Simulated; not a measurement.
# Bi2TeSe2 (R-3m): cell relaxations under several functionals in Python

Aim: cell relaxations under several functionals, for Bi2TeSe2 (R-3m), run from a script.

Program: the Python package of the program. The levels of theory stand in the script. These are calculated values, not measurements.

## 1. The structure

The structure is trigonal, space group R-3m (No. 166). Conventional cell: a = 4.183 Å, b = 4.183 Å, c = 29.137 Å, α = 90.00°, β = 90.00°, γ = 120.00°. Bi (site symmetry 3m) is surrounded by 3 Se at 2.93 Å and 3 Te at 3.06 Å. Te (site symmetry -3m) has 6 Bi at 3.06 Å in its first shell of neighbours. Se (site symmetry 3m) is surrounded by 3 Bi at 2.93 Å.

The script holds or builds the structure itself.

## 2. Script

bi2tese2.py

```python
# -*- coding: utf-8 -*-
'''How the lattice of Bi2TeSe2 depends on the functional.'''

import dft as az
from ase import Atoms
import numpy as np

def edges_and_angles(cell):
    cell = np.asarray(cell)
    a, b, c = np.linalg.norm(cell, axis=1)
    cosines = cell[1] @ cell[2] / (b * c), cell[0] @ cell[2] / (a * c), cell[0] @ cell[1] / (a * b)
    return (a, b, c, *np.degrees(np.arccos(cosines)))


def main():
    atoms = Atoms(
        ['Bi', 'Bi', 'Te', 'Se', 'Se'],
        scaled_positions=[
            (0.39806, 0.39806, 0.39806),
            (0.60194, 0.60194, 0.60194),
            (0.0, 0.0, 0.0),
            (0.2116, 0.2116, 0.2116),
            (0.7884, 0.7884, 0.7884),
        ],
        cell=[
            (2.0915, 1.207528, 9.712333),
            (-2.0915, 1.207528, 9.712333),
            (0.0, -2.415056, 9.712333),
        ],
        pbc=True,
    )
    structure = az.Crystal.from_ase(atoms)

    setup = structure.calculation().kpoints(6, 6, 6).occupations('fixed').relax(cell=True, max_steps=100)

    levels = [('pbesol', 'd3bj'), ('pbesol', 'none'), ('blyp', 'd3bj')]
    print('level            a       b       c    alpha   beta  gamma  V/atom  steps')
    for name, dispersion in levels:
        seen = []
        run = setup.functional(name, dispersion=dispersion).session().plan()
        res = run.execute(on_event=lambda e: seen.append(e) if e['event'] == 'relax_step' else None)
        cell = res.lattice.cell_ang
        label = name if dispersion == 'none' else f'{name}+{dispersion}'
        print('{:13s} {:7.4f} {:7.4f} {:7.4f} {:6.2f} {:6.2f} {:6.2f}'.format(label, *edges_and_angles(cell)), f'{abs(np.linalg.det(cell)) / len(res.lattice.sites):7.3f} {len(seen):5d}')


if __name__ == '__main__':
    main()
```

## 3. The input behind the calls

The engine receives this input (first run):

```yaml
crystal:
  lattice:
    - [2.0915, 1.207528, 9.712333]
    - [-2.0915, 1.207528, 9.712333]
    - [0.0, -2.415056, 9.712333]
  atoms:
    - { symbol: Bi, position: [0.39806, 0.39806, 0.39806] }
    - { symbol: Bi, position: [0.60194, 0.6019399999999999, 0.60194] }
    - { symbol: Te, position: [0.0, 0.0, 0.0] }
    - { symbol: Se, position: [0.21159999999999998, 0.21159999999999998, 0.2116] }
    - { symbol: Se, position: [0.7884, 0.7884, 0.7884] }
kpoints:
  mp_grid:
    grid: [6, 6, 6]
hamiltonian:
  xc: pbesol
  dispersion: d3bj
scf:
  occupations:
    method: fixed
relax:
  max_steps: 100
  cell: {}
```

## 4. The run

Run with:

```sh
> python bi2tese2.py
```

The log of the run:

```text
level            a       b       c    alpha   beta  gamma  V/atom  steps
DeckWarning: basis.ecutwfc = 420 eV, auto-derived from the records' recommended cutoffs: set by Bi (normal level)
pbesol+d3bj    9.7018  9.7018  9.7018  24.79  24.79  24.79  28.234     7
pbesol         9.9775  9.9775  9.9775  24.41  24.41  24.41  29.817     6
blyp+d3bj      9.8421  9.8421  9.8421  25.01  25.01  25.01  29.986     7
```

(Warnings from the package without file and line.)

Wall time 4.5 min (1 thread of Arm Neoverse V1, shared host); peak memory 0.63 GiB.

## 5. Inputs of later runs

The engine's inputs for the other runs:

Run 2, against run 1:

```diff
@@ -17 +17 @@
-  dispersion: d3bj
+  dispersion: none
```

Run 3, against run 1:

```diff
@@ -16 +16 @@
-  xc: pbesol
+  xc: blyp
```

## 6. The runs side by side

One row for each of the 3 runs:

```csv
run,functional,dispersion,energy (eV/atom),final volume (Å³/atom),pressure (GPa),gap on the mesh (eV),SCF cycles in all,CPU time (s)
1,pbesol,d3bj,-8447.4962,28.23,0.00,0.44,46,89
2,pbesol,none,-8447.0829,29.82,0.01,0.50,41,81
3,blyp,d3bj,-8562.8428,29.99,0.00,0.52,48,97
```

Totals hang on method, basis and potentials, so only like runs compare.

## 7. Path of the relaxation of run 1

Relaxation path:

```
step  energy from step 1 (eV/cell)  largest force component (eV/Å)  pressure (GPa)  volume (Å³)
   1                        0.0000                          1.7769           -0.38       147.17
   2                       -0.2800                          0.5248            0.00       147.39
   3                       -0.3658                          0.0306            0.02       141.07
   4                       -0.3706                          0.0416           -0.04       141.26
   5                       -0.3710                          0.0185            0.03       141.13
   6                       -0.3711                          0.0001            0.00       141.17
   7                       -0.3701                          0.0000            0.00       141.17
```

Step 1 is the start. Step 7 repeats the geometry before it on a plane-wave basis chosen anew for that cell, so its energy need not be comparable with the rows above.

Lengths and angles in the start's conventional setting:

|  | before | after | change |
| --- | --- | --- | --- |
| a (Å) | 4.183 | 4.164 | -0.4 % |
| b (Å) | 4.183 | 4.164 | -0.4 % |
| c (Å) | 29.137 | 28.197 | -3.2 % |
| volume (Å³/atom) | 29.43 | 28.23 | -4.1 % |
| shortest distance (Å) | 2.931 | 2.851 | -2.7 % |
| space group (0.01 Å) | R-3m | R-3m | same |

Forces and stress were held to the start's 12 operations: a distortion of lower symmetry was not tested.

## 8. Path of the relaxation of run 3

Step by step:

| step | energy from step 1 (eV/cell) | largest force component (eV/Å) | pressure (GPa) | volume (Å³) |
| --- | --- | --- | --- | --- |
| 1 | 0.0000 | 1.8882 | 2.95 | 147.17 |
| 2 | -0.3823 | 0.4330 | 0.71 | 152.51 |
| 3 | -0.4300 | 0.0916 | 0.33 | 148.44 |
| 4 | -0.4385 | 0.0480 | -0.04 | 150.15 |
| 5 | -0.4391 | 0.0065 | 0.06 | 149.70 |
| 6 | -0.4392 | 0.0005 | 0.00 | 149.93 |
| 7 | -0.4397 | 0.0005 | 0.00 | 149.93 |

Step 1 is the start. Step 7 repeats the geometry before it on a plane-wave basis chosen anew for that cell, so its energy need not be comparable with the rows above.

Lengths and angles in the start's conventional setting:

|  | before | after | change |
| --- | --- | --- | --- |
| a (Å) | 4.183 | 4.262 | +1.9 % |
| b (Å) | 4.183 | 4.262 | +1.9 % |
| c (Å) | 29.137 | 28.589 | -1.9 % |
| volume (Å³/atom) | 29.43 | 29.99 | +1.9 % |
| shortest distance (Å) | 2.931 | 2.892 | -1.3 % |
| space group (0.01 Å) | R-3m | R-3m | same |

The run keeps the 12 symmetry operations of the start, so it could not have lowered the symmetry.

## 9. Outcome

| quantity | value |
| --- | --- |
| runs compared | 3 |
| relaxed volume | 28.23 (pbesol d3bj) to 29.99 Å³/atom (blyp d3bj) |
| gap on the mesh | 0.44 (run 1) to 0.52 eV (run 3) |

What this shows: From smallest to largest: PBEsol+D3BJ (28.23 Å³ an atom, -4.1 % against the start), PBEsol (29.82 Å³ an atom, +1.3 % against the start) and BLYP+D3BJ (29.99 Å³ an atom, +1.9 % against the start). The spread is 6.2 % in volume. In run 1, the volume shrank by 4.1 % over 5 moves, and the space group stayed R-3m. In run 3, the volume grew by 1.9 % over 5 moves, and the space group stayed R-3m. Edges and angles that the script prints are those of the cell as typed, here a primitive one. Spin-orbit coupling, which matters for elements this heavy, is left out.
